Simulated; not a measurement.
# C2H6BN: reading failed and doubtful runs

Aim: try 3 inputs for C2H6BN as typed, read how each ends, and find what has to change.

Program: an electronic-structure code, Gaussian basis. Level of theory: the settings change from run to run. These are calculated values, not measurements.

**1. The molecule**

The structure was relaxed beforehand with PBE0-D4 in a triple-zeta def2 set.

SMILES `BCC=N`, 10 atoms, charge 0, spin multiplicity 1.

Atoms are counted from 1 here; the program's logs count them from 0.

Bond lengths: B1–C2 1.554 Å, B1–H5 1.196 Å, B1–H6 1.197 Å, C2–C3 1.494 Å, C2–H7 1.094 Å, C2–H8 1.110 Å, C3–N4 1.263 Å, C3–H9 1.095 Å, N4–H10 1.023 Å. Angles: C2–B1–H5 120.3°, C2–B1–H6 120.2°, H5–B1–H6 119.3°, B1–C2–C3 115.9°, B1–C2–H7 114.4°, B1–C2–H8 99.0°, C3–C2–H7 112.1°, C3–C2–H8 108.0°, H7–C2–H8 105.8°, C2–C3–N4 127.7°, C2–C3–H9 115.2°, N4–C3–H9 117.1°, C3–N4–H10 110.8°.

**2. Try 1**

The input, in.yaml:

```yaml
crystal:
  periodic: [false, false, false]
  atoms:
    - {symbol: B, position_ang: [-1.299125, 0.615417, -0.531620]}
    - {symbol: C, position_ang: [-0.201679, -0.440320, -0.220301]}
    - {symbol: C, position_ang: [0.824616, -0.037812, 0.787514]}
    - {symbol: N, position_ang: [2.079204, -0.021752, 0.646961]}
    - {symbol: H, position_ang: [-1.901598, 0.573751, -1.563423]}
    - {symbol: H, position_ang: [-1.596741, 1.434943, 0.288129]}
    - {symbol: H, position_ang: [0.248542, -0.898794, -1.105484]}
    - {symbol: H, position_ang: [-0.840640, -1.225855, 0.235265]}
    - {symbol: H, position_ang: [0.425752, 0.308175, 1.747162]}
    - {symbol: H, position_ang: [2.344570, -0.358951, -0.281203]}
basis:
  gaussian: {orbitals: cc-pVDZ, fitting: {mean_field: cc-pVTZ-jkfit}, final_grid: {core_spheres: 5, valence_spheres: 4, degree: 11}}
total_charge: 1
magnetization: {spin_polarized: true, initial_magnetization: 1}
hamiltonian: {xc: {name: HF}}
correlation: {method: mp2, frozen_orbitals: {B: 0}}
output: {forces: true}
```

Launch:

```sh
dft run in.yaml --threads 2 --pin off --events-out ev --progress --plain --max-ram 4352MiB
```

The log of the run:

```text
Functional definition: HF
  name "HF"
  cite "Fock, Z. Phys. 61, 126 (1930) doi:10.1007/BF01340294"
  parent pbe
  exchange = exact_x
  correlation = 0
Error: "frozen_orbitals" has no count for C
```

It took 0.05 s on 2 threads of Arm Neoverse V1, shared host.

What is wrong: Refused before any calculation. Frozen orbitals are typed for one element alone, and the program wants a count for each. It also asks for charge 1 and multiplicity 2, another species or state than the molecule above. To mend it, leave frozen_orbitals out, or give every element a count that its core really has, and set charge and spin to those of the species named.

**3. Try 2**

The input, in.yaml:

```yaml
crystal:
  periodic: [false, false, false]
  atoms:
    - {symbol: B, position_ang: [-2.454991, 1.162970, -1.004616]}
    - {symbol: C, position_ang: [-0.381119, -0.832084, -0.416309]}
    - {symbol: C, position_ang: [1.558300, -0.071455, 1.488187]}
    - {symbol: N, position_ang: [3.929127, -0.041106, 1.222579]}
    - {symbol: H, position_ang: [-3.593500, 1.084232, -2.954442]}
    - {symbol: H, position_ang: [-3.017405, 2.711650, 0.544485]}
    - {symbol: H, position_ang: [0.469676, -1.698475, -2.089063]}
    - {symbol: H, position_ang: [-1.588580, -2.316532, 0.444587]}
    - {symbol: H, position_ang: [0.804556, 0.582367, 3.301659]}
    - {symbol: H, position_ang: [4.430597, -0.678320, -0.531396]}
basis:
  gaussian: {orbitals: cc-pVTZ}
magnetization: {spin_polarized: true, initial_magnetization: 0}
hamiltonian: {xc: {name: BLYP}}
accuracy: high
```

The command is unchanged.

The log of the run, shortened:

```text
Functional definition: BLYP
  name "BLYP"
  cite "Becke, Phys. Rev. A 38, 3098 (1988) doi:10.1103/PhysRevA.38.3098"
  cite "Lee, Yang & Parr, Phys. Rev. B 37, 785 (1988) doi:10.1103/PhysRevB.37.785"
[...]
3366 factors; integrals over basis functions are off by at most 7.3e-8 eV
[...]
mean field -4304.24516929 eV, -158.1780924493 hartree, gradient 3.1e-8 eV, S^2 2.534184; 12 other end points of the search recorded, 0 dependent functions left out
reference -4304.24525588 eV, -158.1780956313 hartree; 15, 15 occupied and 189, 189 virtual orbitals, 3366 factors
Total energy: -4304.24525588 eV, -158.1780956313 hartree
```

It took 41 s on 2 threads of Arm Neoverse V1, shared host; peak memory 0.9 GiB.

Diagnosis: The run converged, but a converged run isn't a right one. The coordinates are in bohr but typed as ångström. The shortest distance is 1.93 Å (N4–H10), against 1.02 Å in the relaxed molecule. Its energy is no property of the relaxed molecule. Cure: take the coordinates from the file in ångström.

**4. Try 3**

The input, in.yaml:

```yaml
crystal:
  periodic: [false, false, false]
  atoms:
    - {symbol: B, position_ang: [-1.299125, 0.615417, -0.531620]}
    - {symbol: C, position_ang: [-0.201679, -0.440320, -0.220301]}
    - {symbol: C, position_ang: [0.824616, -0.037812, 0.787514]}
    - {symbol: N, position_ang: [2.079204, -0.021752, 0.646961]}
    - {symbol: H, position_ang: [-1.901598, 0.573751, -1.563423]}
    - {symbol: H, position_ang: [-1.596741, 1.434943, 0.288129]}
    - {symbol: H, position_ang: [0.248542, -0.898794, -1.105484]}
    - {symbol: H, position_ang: [-0.840640, -1.225855, 0.235265]}
    - {symbol: H, position_ang: [0.425752, 0.308175, 1.747162]}
    - {symbol: H, position_ang: [2.344570, -0.358951, -0.281203]}
basis:
  gaussian: {orbitals: ANO-RCC-VTZP, point_charges: [{charge: 1.00, position_ang: [5.009, 0.907, 0.224]}]}
magnetization: {spin_polarized: true, initial_magnetization: 2}
hamiltonian: {xc: {name: PBE1PBE}}
output: {forces: true}
```

Same command.

The log of the run:

```text
Error: YAML parse error: error: line 17 column 19: hamiltonian.xc: no functional is named "PBE1PBE"; the names, which are not case-sensitive, are SVWN5, SPW92, PBE, PBE0, PBEsol, revPBE, revPBE0, RPBE, rPW86-PBE, HSE06, wPBEh, LC-wPBE, HISS, HF, BLYP, B3LYP, B3LYP5, BHLYP, CAM-B3LYP, r2SCAN, r2SCANh, r2SCAN0, r2SCAN50, B97, wB97, wB97X, wB97X-V, B97M-V, wB97M-V, B2PLYP, B2GP-PLYP, PBE0-DH, PBE-QIDH
  --> <input>:17:19
   |
15 |   gaussian: {orbitals: ANO-RCC-VTZP, point_charges: [{charge: 1.00, position_ang: […
16 | magnetization: {spin_polarized: true, initial_magnetization: 2}
17 | hamiltonian: {xc: {name: PBE1PBE}}
   |                   ^ hamiltonian.xc: no functional is named "PBE1PBE"; the names, which are not case-sensitive, are SVWN5, SPW92, PBE, PBE0, PBEsol, revPBE, revPBE0, RPBE, rPW86-PBE, HSE06, wPBEh, LC-wPBE, HISS, HF, BLYP, B3LYP, B3LYP5, BHLYP, CAM-B3LYP, r2SCAN, r2SCANh, r2SCAN0, r2SCAN50, B97, wB97, wB97X, wB97X-V, B97M-V, wB97M-V, B2PLYP, B2GP-PLYP, PBE0-DH, PBE-QIDH
18 | output: {forces: true}
   |
```

It took 0.05 s on 2 threads of Arm Neoverse V1, shared host.

Diagnosis: The program refused the input. The method's name isn't one that the program takes here. It also asks for charge 0 and multiplicity 3, another species or state than the molecule above. Fix: name a functional that the program knows, and remove the point charge, and set charge and spin to those of the species named.

**5. How the tries ended**

```
try                 level      ended                                                                                    cause    time
  1           MP2/cc-pVDZ    refused  frozen orbitals are typed for one element alone, and the program wants a count for each  0.05 s
  2          BLYP/cc-pVTZ  converged                                        the coordinates are in bohr but typed as ångström    41 s
  3  PBE1PBE/ANO-RCC-VTZP    refused                                  the method's name isn't one that the program takes here  0.05 s
```

In words: 2 refused, 1 converged. A refusal costs next to no computing time. The dangerous case is the input that converges on a wrong geometry, charge, spin, basis or grid: often only a look at the input shows it.
